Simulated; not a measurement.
# TiO2: stress in a strained cell

Aim: deform TiO2 (equal xx and yy strain of +3 %) and compute stress, forces and field gradients with LAPW, PAW and all-electron datasets made for the crystal.

Method: DFT LDA, scalar-relativistic.

## 1. Starting point

The structure is tetragonal, space group I4_1/amd (No. 141). Conventional cell: a = 3.785 Å, b = 3.785 Å, c = 9.514 Å, α = 90.00°, β = 90.00°, γ = 90.00°. Ti (site symmetry -4m2) is surrounded by 6 O at 1.94 to 1.97 Å. O (site symmetry 2mm) is surrounded by 3 Ti at 1.94 to 1.97 Å.

Coordinates:

```
CELL_PARAMETERS angstrom
-1.89250 1.89250 4.75700
1.89250 -1.89250 4.75700
1.89250 1.89250 -4.75700
ATOMIC_POSITIONS crystal
Ti 0.00000 0.00000 0.00000
Ti 0.75000 0.25000 0.50000
O 0.20660 0.20660 0.00000
O 0.95660 0.45660 0.50000
O 0.54340 0.04340 0.50000
O 0.79340 0.79340 0.00000
```

Atoms are numbered in the order of the input: Ti1, Ti2, O3, O4, O5, O6.

## 2. The deformed structure

Space group I4_1/amd before, I4_1/amd after.

## 3. LAPW, all electrons

The input, input.yaml:

```yaml
crystal:
  lattice:
    - [-1.949275, 1.949275, 4.757]
    - [1.949275, -1.949275, 4.757]
    - [1.949275, 1.949275, -4.757]
  atoms:
    - { symbol: Ti, position: [0.0, 0.0, 0.0] }
    - { symbol: Ti, position: [0.75, 0.25, 0.5] }
    - { symbol: O, position: [0.2066, 0.2066, 0.0] }
    - { symbol: O, position: [0.9566, 0.4566, 0.5] }
    - { symbol: O, position: [0.5434, 0.0434, 0.5] }
    - { symbol: O, position: [0.7934, 0.7934, 0.0] }
kpoints:
  mp_grid: { grid: [13, 13, 13] }
  band_path:
    path:
      - [0.0, 0.0, 0.0]
      - [0.0, 0.0, 0.5]
      - [0.25, 0.25, 0.25]
      - [0.0, 0.5, 0.0]
      - [0.0, 0.0, 0.0]
      - [0.5, 0.5, -0.5]
      - [0.2919778249, 0.7080221751, -0.2919778249]
      - [-0.2919778249, 0.2919778249, 0.2919778249]
      - [0.0, 0.0, 0.0]
    npoints: 5
scf:
  occupations: { method: fermi_dirac, width: 0.08 }
hamiltonian:
  xc: lda
  pseudopotentials: { kind: all_electron, lapw: { basis_error: 0.001 } }
output:
  forces: true
  stress: true
  eigenvalues: true
```

Command:

```console
$ dft run input.yaml --threads 2 --pin off --max-ram 8192MiB --backend cpu --events-out ev --progress --plain --runs-dir out
```

Output:

```text
LAPW: plane waves up to 10.267 Å⁻¹, error target 1.0e-3 eV per atom; small_component_spin mean_spin; O in spheres of 0.915 Å, 8 of its electrons in bands, Dirac shells []; Ti in spheres of 1.050 Å, 20 of its electrons in bands, Dirac shells []
Engine: dft
Pseudopotentials: kind: all_electron
Pseudopotential: Ti, LAPW, valence charge 20, Koelling and Harmon's equation, gaussian nucleus
Pseudopotential: O, LAPW, valence charge 8, Koelling and Harmon's equation, gaussian nucleus
Functional definition: SPW92
  exchange = slater_x
  correlation = pw_c
Crystal: 6 atoms, lattice volume = 72.300 Å³
Basis set: ecut = 401.6347203076936 eV, 1299 PW (Γ), FFT grids on a1+a3, a2+a3, a3, exchange–correlation at level 2
Bands: 44, of which v1, the nominal top of the filled ones, is band 36 counted from 1 (35 counted from 0)
Symmetry: 16 space group operations
Space group: I41/amd (ITA 141), of the structure as read, at distance tolerance 4.2e-5 Å
k-points: 196 of 2197
Non-local potential: Ti, projectors of the file, none
Non-local potential: O, projectors of the file, none
Initial density: superposition of atomic densities (chi_scale 0.1, normalization cell, long waves kept (reshape's long-wave potential 0.00 eV rms))
Initial wavefunctions: plane waves of lowest kinetic energy (no species holds an atomic orbital)
Functional: x = slater, c = lda
iter 1 solved again at ethr=2.72e-2 eV; its pass at ethr=1.00e-1 eV (dr2=1.96e1 eV) is discarded
SCF iter   1: F=—  HF=-54531.045465 eV  |F-HF|=—  |Δ(HF+E_count)|=         —  Δρ=1.56e-1  dr2=1.96e1  ethr=2.72e-2  ⟨swp⟩=2.0  Hψ=55945  notcnv=0
preconditioner: auto → Resta (q_TF=auto, 2.726 Å⁻¹)  ε∞=3.3  [insulator: Δε(μ)=6.098 eV  Ē_g=19.276 eV  σ=0.080 eV  W_gap=1.00  n_scr=32 (ndim 8)  ℏωp=29.0 eV  f_vac=0.066  D(μ)=0.00/eV (n_scr^D=0)  ε∞_Penn≈3.3]
SCF iter   2: F=—  HF=-54526.736226 eV  |F-HF|=—  |Δ(HF+E_count)|=    4.31e0  Δρ=1.35e-1  dr2=1.67e1  ethr=2.72e-2  ⟨swp⟩=3.0  Hψ=27884  notcnv=0
preconditioner: auto → LDOS  [metal: Δε(μ)=0.035 eV  Ē_g=8.122 eV  σ=0.080 eV  W_gap=0.11  n_scr=32 (ndim 8)  ℏωp=24.7 eV  f_vac=0.115  D(μ)=0.98/eV (n_scr^D=2)  β→1.0]
iter 3 solved again at ethr=1.42e-3 eV; its pass at ethr=2.32e-2 eV (dr2=1.02e0 eV) is discarded
SCF iter   3: F=—  HF=-54521.912319 eV  |F-HF|=—  |Δ(HF+E_count)|=    4.82e0  Δρ=3.41e-2  dr2=1.03e0  ethr=1.42e-3  ⟨swp⟩=2.0  Hψ=44626  notcnv=0
SCF iter   4: F=—  HF=-54521.599139 eV  |F-HF|=—  |Δ(HF+E_count)|=         —  Δρ=5.22e-3  dr2=2.60e-2  ethr=1.42e-3  ⟨swp⟩=2.1  Hψ=28060  notcnv=0
the basis was enlarged: its passes take 326.4 KiB over the memory plan, 2 of 2 planned eigensolver slots
SCF iter   5: F=—  HF=-54521.606890 eV  |F-HF|=—  |Δ(HF+E_count)|=   7.75e-3  Δρ=8.28e-3  dr2=6.90e-2  ethr=3.61e-5  ⟨swp⟩=2.9  Hψ=26898  notcnv=0
SCF iter   6: F=—  HF=-54521.585125 eV  |F-HF|=—  |Δ(HF+E_count)|=   2.18e-2  Δρ=3.16e-3  dr2=1.01e-2  ethr=3.61e-5  ⟨swp⟩=2.0  Hψ=26542  notcnv=0
SCF iter   7: F=—  HF=-54521.581537 eV  |F-HF|=—  |Δ(HF+E_count)|=   3.59e-3  Δρ=5.48e-4  dr2=3.05e-4  ethr=1.40e-5  ⟨swp⟩=2.0  Hψ=26568  notcnv=0
SCF iter   8: F=—  HF=-54521.581433 eV  |F-HF|=—  |Δ(HF+E_count)|=   1.05e-4  Δρ=1.19e-4  dr2=1.39e-5  ethr=4.23e-7  ⟨swp⟩=2.0  Hψ=26463  notcnv=0
SCF iter   9: F=-54521.581427 eV  HF=-54521.581427 eV  |F-HF|=8.69e-8  |Δ(HF+E_count)|=   5.06e-6  Δρ=7.14e-6  dr2=5.13e-8  ethr=1.93e-8  ⟨swp⟩=2.0  Hψ=26464  notcnv=0
SCF 1 converged in 9 iterations: F = -54521.581427 eV  dr2 = 5.13e-8
NSCF: frozen V_eff on 41 k-points
SCF converged after 9 iterations
Free energy (F): -54521.581427 eV
Harris-Foulkes:  -54521.581427 eV  (|F-HF|=8.69e-8)
Internal energy: -54521.581427 eV  (E = F + TS)
E sigma→0 (E₀):  -54521.581427 eV
Entropy (-TS):   -0.000000 eV (-0.000 meV/atom)
Fermi energy:    7.410175 eV
--- Per-component energies (eV) ---
  E_band       = -11713.978287
  E_kinetic    = 54894.211227
  E_xc         = -3070.576172
  E_electrostatic = -106345.216482  (all electrons and nuclei)
  E_smearing   = -0.000000  (= −TS)
  E_closure    = 0.000000  (closes the sum)
  E_atoms      = -54464.972173  (free atoms, spherical and without spin; not in F)
  Σ components = -54521.581427   (vs F -54521.581427, Δ=0.00e0)
  Basis errors (estimates in eV, not in F): energy 4.2e-4 per atom: plane waves 3.9e-4 (2.4e-4 summed), levels above the bands 7.5e-25, relativity 1.0e-8, radial functions 3.5e-5, core shells 2.0e-12; eigenvalues (radial functions only) 1.8e-6; not estimated: angular momenta, meshes, grids; target (lapw.basis_error) 1.0e-3; muffin-tin radii O 0.915 Å, Ti 1.050 Å
--- Forces (eV/Å), atoms counted from 1 ---
  atom   1  Ti    -0.00000000    -0.00000000     0.00000000
  atom   2  Ti     0.00000000     0.00000000     0.00000000
  atom   3  O     -0.00000000     0.00000000     0.03551193
  atom   4  O      0.00000000    -0.00000000     0.03551193
  atom   5  O     -0.00000000     0.00000000    -0.03551193
  atom   6  O     -0.00000000     0.00000000    -0.03551193
  max |Σ_I F_I| component: 2.17e-18 eV/Å
--- Stress (GPa, compression-positive) ---
      -18.514785       0.000000      -0.000000
        0.000000     -18.514785      -0.000000
       -0.000000      -0.000000     -11.024620
  P = ⅓ Tr σ = -16.0181 GPa (-160.181 kbar)
--- Band table (eV; the first three rows and the last of 196) ---
  k-point 0: bands = ["-523.2562", "-523.2562", "-493.7268", "-493.7268", "-493.7268", "-493.7268", "-431.6717", "-431.6717", "-431.6717", "-431.6717", "-431.6561", "-431.6561", "-49.5190", "-49.4643", "-26.2754", "-26.0484", "-26.0484", "-25.9791", "-25.9791", "-25.9239", "-10.7695", "-9.7292", "-9.6063", "-9.2407", "2.5431", "2.5431", "2.5950", "3.2439", "4.2808", "4.3247", "4.3247", "5.7132", "5.7132", "5.7151", "5.9622", "5.9622", "8.2708", "9.0343", "10.0915", "10.0915", "10.1252", "10.1252", "10.8985", "11.1940"]
  k-point 1: bands = ["-523.2562", "-523.2562", "-493.7268", "-493.7268", "-493.7268", "-493.7268", "-431.6717", "-431.6717", "-431.6717", "-431.6717", "-431.6561", "-431.6561", "-49.5181", "-49.4650", "-26.2745", "-26.0587", "-26.0506", "-25.9836", "-25.9787", "-25.9205", "-10.7197", "-9.7027", "-9.5876", "-9.2310", "2.4322", "2.4970", "2.5838", "3.2415", "4.2267", "4.3477", "4.3894", "5.5691", "5.5801", "5.6777", "5.7227", "6.0292", "8.5191", "9.0681", "9.8351", "10.0054", "10.0101", "10.1020", "11.2165", "11.4791"]
  k-point 2: bands = ["-523.2562", "-523.2562", "-493.7268", "-493.7268", "-493.7268", "-493.7268", "-431.6717", "-431.6717", "-431.6717", "-431.6717", "-431.6561", "-431.6561", "-49.5153", "-49.4669", "-26.2720", "-26.0849", "-26.0566", "-25.9962", "-25.9770", "-25.9144", "-10.5771", "-9.6312", "-9.5344", "-9.2047", "2.1869", "2.3807", "2.5493", "3.2631", "3.9885", "4.4457", "4.4564", "5.0622", "5.1979", "5.3098", "5.7920", "6.1146", "9.0335", "9.1209", "9.4677", "9.8528", "9.9029", "10.1363", "11.8146", "11.8238"]
  k-point 195: bands = ["-523.2562", "-523.2562", "-493.7268", "-493.7268", "-493.7268", "-493.7268", "-431.6717", "-431.6717", "-431.6717", "-431.6717", "-431.6561", "-431.6561", "-49.4921", "-49.4913", "-26.1167", "-26.1046", "-26.0697", "-26.0604", "-25.9573", "-25.9568", "-10.1717", "-10.1421", "-9.5250", "-9.5102", "2.5060", "2.6339", "2.9030", "2.9151", "4.2839", "4.3513", "5.0835", "5.1542", "5.2083", "5.2393", "6.1556", "6.1771", "8.6721", "8.7536", "9.8107", "9.8636", "10.1126", "10.4086", "10.9350", "11.1378"]
```

It took 85 s on 2 threads of Intel Xeon Platinum 8488C (Sapphire Rapids), shared host; peak memory 1.9 GiB.

Read from it: pressure -16.02 GPa; gap 1.93 eV, indirect from Γ–X to Γ; largest force 0.036 eV/Å.

## 4. PAW with frozen cores

The input, input.yaml:

```yaml
crystal:
  lattice:
    - [-1.949275, 1.949275, 4.757]
    - [1.949275, -1.949275, 4.757]
    - [1.949275, 1.949275, -4.757]
  atoms:
    - { symbol: Ti, position: [0.0, 0.0, 0.0] }
    - { symbol: Ti, position: [0.75, 0.25, 0.5] }
    - { symbol: O, position: [0.2066, 0.2066, 0.0] }
    - { symbol: O, position: [0.9566, 0.4566, 0.5] }
    - { symbol: O, position: [0.5434, 0.0434, 0.5] }
    - { symbol: O, position: [0.7934, 0.7934, 0.0] }
kpoints:
  mp_grid: { grid: [13, 13, 13] }
scf:
  occupations: { method: fermi_dirac, width: 0.08 }
hamiltonian:
  xc: lda
  pseudopotentials: { kind: paw }
output:
  forces: true
  stress: true
  eigenvalues: true
  efg: { contact_densities: true }
```

Command:

```console
$ dft run input.yaml --threads 2 --pin off --max-ram 8192MiB --backend cpu --events-out ev --progress --plain --runs-dir out
```

Output:

```text
[... 1 set-up line as earlier in the session ...]
Pseudopotentials: kind: paw
Pseudopotential: Ti, paw, valence charge 12, recommended cutoff 420 eV (normal)
Pseudopotential: O, paw, valence charge 6, recommended cutoff 420 eV (normal)
[... 3 set-up lines as earlier in the session ...]
Crystal: 6 atoms, lattice volume = 72.300 Å³
Basis set: ecut = 420 eV, 1387 PW (Γ)
Bands: 30, of which v1, the nominal top of the filled ones, is band 24 counted from 1 (23 counted from 0)
[... 2 set-up lines as earlier in the session ...]
k-points: 196 of 2197
Non-local potential: Ti, projectors of the file, l = 0: 3, l = 1: 2, l = 2: 3, l = 3: 1
Non-local potential: O, projectors of the file, l = 0: 2, l = 1: 2, l = 2: 1
PAW form: soft (Blöchl's): semilocal exchange-correlation on the pseudo side does not see the compensation charge
PAW frozen core: Ti, regenerated for the run's functional, and the local potential with it (the file was generated under x = pbe(κ = 0.804, μ = 0.2195149727645171), c = pbe(β = 0.06672455060314922))
PAW frozen core: O, regenerated for the run's functional, and the local potential with it (the file was generated under x = pbe(κ = 0.804, μ = 0.2195149727645171), c = pbe(β = 0.06672455060314922))
PAW one-centre angular grid: Ti, 590 points (default); XC on 64 Gauss nodes
PAW one-centre angular grid: O, 110 points (default); XC on 64 Gauss nodes
Initial density: superposition of atomic densities (neutral atoms: chi_scale 0, normalization atom), corrected by the library's trained network
Initial wavefunctions: pseudopotential atomic-orbital guess
[... 1 set-up line as earlier in the session ...]
SCF iter   1: F=—  HF=-7130.132155 eV  |F-HF|=—  |Δ(HF+E_count)|=         —  Δρ=2.01e-2  dr2=2.72e-1  ethr=1.77e-3  ⟨swp⟩=4.4  Hψ=23727  notcnv=0
preconditioner: auto → none  [insulator: Δε(μ)=1.700 eV  Ē_g=9.028 eV  σ=0.080 eV  W_gap=1.00  n_scr=14 (ndim 8)  ℏωp=24.7 eV  f_vac=0.113  D(μ)=0.00/eV (n_scr^D=0)  ε∞_Penn≈8.5]
SCF iter   2: F=—  HF=-7130.175930 eV  |F-HF|=—  |Δ(HF+E_count)|=   4.38e-2  Δρ=2.74e-2  dr2=5.31e-1  ethr=5.66e-4  ⟨swp⟩=2.0  Hψ=11707  notcnv=0
SCF iter   3: F=—  HF=-7130.080705 eV  |F-HF|=—  |Δ(HF+E_count)|=   9.52e-2  Δρ=6.68e-3  dr2=2.59e-2  ethr=5.66e-4  ⟨swp⟩=2.0  Hψ=9389  notcnv=0
SCF iter   4: F=—  HF=-7130.076154 eV  |F-HF|=—  |Δ(HF+E_count)|=   4.55e-3  Δρ=1.06e-3  dr2=7.61e-4  ethr=5.40e-5  ⟨swp⟩=2.3  Hψ=10281  notcnv=0
SCF iter   5: F=—  HF=-7130.076139 eV  |F-HF|=—  |Δ(HF+E_count)|=   1.55e-5  Δρ=8.37e-4  dr2=5.57e-4  ethr=1.59e-6  ⟨swp⟩=2.0  Hψ=10287  notcnv=0
SCF iter   6: F=—  HF=-7130.076048 eV  |F-HF|=—  |Δ(HF+E_count)|=   9.07e-5  Δρ=3.78e-4  dr2=1.12e-4  ethr=1.16e-6  ⟨swp⟩=2.0  Hψ=6303  notcnv=0
SCF iter   7: F=—  HF=-7130.076024 eV  |F-HF|=—  |Δ(HF+E_count)|=   2.40e-5  Δρ=1.03e-4  dr2=8.48e-6  ethr=2.33e-7  ⟨swp⟩=2.3  Hψ=7806  notcnv=0
SCF iter   8: F=—  HF=-7130.076023 eV  |F-HF|=—  |Δ(HF+E_count)|=   1.23e-6  Δρ=1.29e-5  dr2=1.32e-7  ethr=1.77e-8  ⟨swp⟩=2.5  Hψ=9395  notcnv=0
SCF iter   9: F=-7130.076023 eV  HF=-7130.076023 eV  |F-HF|=2.23e-9  |Δ(HF+E_count)|=   1.86e-8  Δρ=1.91e-6  dr2=2.42e-9  ethr=2.08e-10  ⟨swp⟩=4.1  Hψ=18142  notcnv=0
SCF 1 converged in 9 iterations: F = -7130.076023 eV  dr2 = 2.42e-9
SCF converged after 9 iterations
Free energy (F): -7130.076023 eV
Harris-Foulkes:  -7130.076023 eV  (|F-HF|=2.23e-9)
Internal energy: -7130.076022 eV  (E = F + TS)
E sigma→0 (E₀):  -7130.076022 eV
Entropy (-TS):   -0.000000 eV (-0.000 meV/atom)
Fermi energy:    7.174154 eV
--- Per-component energies (eV) ---
  E_band       = -502.583725
  E_kinetic    = 1233.098396
  E_local      = -3692.342755  (includes V_loc(G=0)·N_el)
  E_nonlocal   = 211.276540
  E_hartree    = 1420.263842
  E_xc         = -482.713122
  E_vxc        = -615.397448  (∫ρ·V_xc dr)
  E_paw        = -2579.446626  (= ΣΔE_a)
  E_vpaw       = -479.757627  (= ΣTr[D̂ρ^β])
  E_aug_tail   = 0.010444  (compensation charges beyond the density's cutoff)
  E_ewald      = -3241.262328
  E_core_change = 1.039587  (= ΣΔE_core)
  E_smearing   = -0.000000  (= −TS)
  E_closure    = 0.000000  (closes the sum)
  Σ components = -7130.076023   (vs F -7130.076023, Δ=0.00e0)
--- Forces (eV/Å), atoms counted from 1 ---
  atom   1  Ti     0.00000000     0.00000000     0.00000000
  atom   2  Ti     0.00000000    -0.00000000     0.00000000
  atom   3  O     -0.00000000    -0.00000000     0.02808704
  atom   4  O     -0.00000000    -0.00000000     0.02808704
  atom   5  O      0.00000000     0.00000000    -0.02808704
  atom   6  O      0.00000000    -0.00000000    -0.02808704
  max |Σ_I F_I| component: 1.97e-17 eV/Å
--- Stress (GPa, compression-positive) ---
      -18.677683       0.000000       0.000000
        0.000000     -18.677683       0.000000
        0.000000       0.000000     -11.220093
  P = ⅓ Tr σ = -16.1918 GPa (-161.918 kbar)
--- PAW observables at the nuclei: V_zz in 10²¹ V/m², potentials from the cell's mean, atoms counted from 1 ---
  atom   1  Ti V_zz =    -2.945321   η = 0.0000   by run symmetry: allowed
            electrostatic potential = -2524.384710 V   contact ρ = 56425.666290 e/Å³
  atom   2  Ti V_zz =    -2.945321   η = 0.0000   by run symmetry: allowed
            electrostatic potential = -2524.384710 V   contact ρ = 56425.666290 e/Å³
  atom   3  O  V_zz =    +2.089747   η = 0.3698   by run symmetry: allowed
            electrostatic potential = -621.966214 V   contact ρ = 2125.340821 e/Å³
  atom   4  O  V_zz =    +2.089747   η = 0.3698   by run symmetry: allowed
            electrostatic potential = -621.966214 V   contact ρ = 2125.340821 e/Å³
  atom   5  O  V_zz =    +2.089747   η = 0.3698   by run symmetry: allowed
            electrostatic potential = -621.966214 V   contact ρ = 2125.340821 e/Å³
  atom   6  O  V_zz =    +2.089747   η = 0.3698   by run symmetry: allowed
            electrostatic potential = -621.966214 V   contact ρ = 2125.340821 e/Å³
--- Band table (eV; the first three rows and the last of 196) ---
  k-point 0: bands = ["-49.7656", "-49.7107", "-26.5172", "-26.2898", "-26.2898", "-26.2205", "-26.2205", "-26.1659", "-11.0079", "-9.9649", "-9.8420", "-9.4759", "2.3078", "2.3078", "2.3607", "3.0073", "4.0433", "4.0881", "4.0881", "5.4763", "5.4763", "5.4806", "5.7258", "5.7258", "8.0366", "8.7971", "9.8531", "9.8531", "9.8842", "9.8842"]
  k-point 1: bands = ["-49.7646", "-49.7114", "-26.5163", "-26.3001", "-26.2919", "-26.2250", "-26.2201", "-26.1624", "-10.9581", "-9.9383", "-9.8234", "-9.4662", "2.1964", "2.2613", "2.3490", "3.0048", "3.9903", "4.1101", "4.1530", "5.3317", "5.3424", "5.4413", "5.4867", "5.7922", "8.2841", "8.8306", "9.5973", "9.7650", "9.7716", "9.8612"]
  k-point 2: bands = ["-49.7619", "-49.7133", "-26.5137", "-26.3263", "-26.2978", "-26.2374", "-26.2183", "-26.1561", "-10.8153", "-9.8669", "-9.7703", "-9.4401", "1.9512", "2.1452", "2.3144", "3.0266", "3.7524", "4.2091", "4.2190", "4.8270", "4.9612", "5.0730", "5.5552", "5.8780", "8.7970", "8.8828", "9.2308", "9.6148", "9.6627", "9.8960"]
  k-point 195: bands = ["-49.7386", "-49.7378", "-26.3585", "-26.3465", "-26.3110", "-26.3017", "-26.1987", "-26.1982", "-10.4090", "-10.3794", "-9.7601", "-9.7454", "2.2705", "2.3981", "2.6667", "2.6786", "4.0479", "4.1153", "4.8460", "4.9170", "4.9708", "5.0018", "5.9177", "5.9396", "8.4365", "8.5176", "9.5687", "9.6212", "9.8751", "10.1704"]
```

It took 8.8 s on 2 threads of Intel Xeon Platinum 8488C (Sapphire Rapids), shared host; peak memory 0.65 GiB.

In short: pressure -16.19 GPa; gap on the k mesh 1.93 eV (an odd mesh misses the zone boundary); largest force 0.028 eV/Å; Vzz Ti1 -2.95 (η = 0.00), O3 2.09 (η = 0.37) (10²¹ V/m²).

[end of part 1 of 2]
